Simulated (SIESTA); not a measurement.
# RuRh under changes of volume

One of the cells (13.663 Å³/atom); the others are scaled copies at fixed shape and fractional positions:

```xyz
2
Lattice="2.7094 0.0000 0.0000 -1.3547 2.3464 0.0000 0.0000 0.0000 4.2984" Properties=species:S:1:pos:R:3 pbc="T T T"
Rh    1.3547    0.7821    0.0000
Ru    0.0000    0.0000    2.1492
```

The cell comes from a database or a generator and needn't be the stable form of this composition.

| Property | Result |
| --- | --- |
| Program | SIESTA 5.4.2 |
| Functional | LDA |
| Potentials or basis | PseudoDojo 0.4 standard (LDA files) |
| Basis | DZP (energy shift 0.003 Ry; two zetas on semicore shells) |
| Grid cutoff | 800 Ry |
| Energy shift | 0.003 Ry |
| k mesh | 11 × 11 × 6 |
| Occupations | fermi-dirac, width 0.05 eV |
| Spin | no spin polarisation |

| volume (Å³/atom) | energy over the lowest point (meV/atom) | pressure (GPa) |
| --- | --- | --- |
| 12.843 | 19.06 | 13.6 |
| 13.117 | 3.04 | 5.6 |
| 13.390 | 0.00 | -1.7 |
| 13.663 | ? | ? |
| 13.937 | 26.84 | -13.5 |
| 14.210 | 54.16 | -18.3 |
| 14.483 | 89.29 | -22.6 |

Question: What does the run at 13.663 Å³/atom give?

Answer: Energy over the lowest point 8.41 meV/atom; pressure -7.9 GPa.

Worked out: A Birch-Murnaghan fit of order 3 (a polynomial in V^(-2/3)) to the other rows has its minimum at 13.32 Å³/atom with B0 = V·E''(V) = 336 GPa and B' = 5.1 at fixed shape and positions, which overstates the stiffness. It gives 8.35 meV/atom at 13.663 Å³/atom, against the run's 8.41, and -dE/dV = -8.0 GPa, against -7.9.

Energies are extrapolated to zero smearing.

Caveats: the basis of atomic orbitals isn't converged, which shifts pressures, moduli and gaps.

Run times: 7 timed runs behind this (LDA single point; inputs of 2 atoms) took 63 to 74 s of wall time each (median 66 s), on one thread of Arm Neoverse V2. Launch command of the longest: `siesta RuRh.fdf > RuRh.out 2>&1`. The hosts were shared with other jobs.
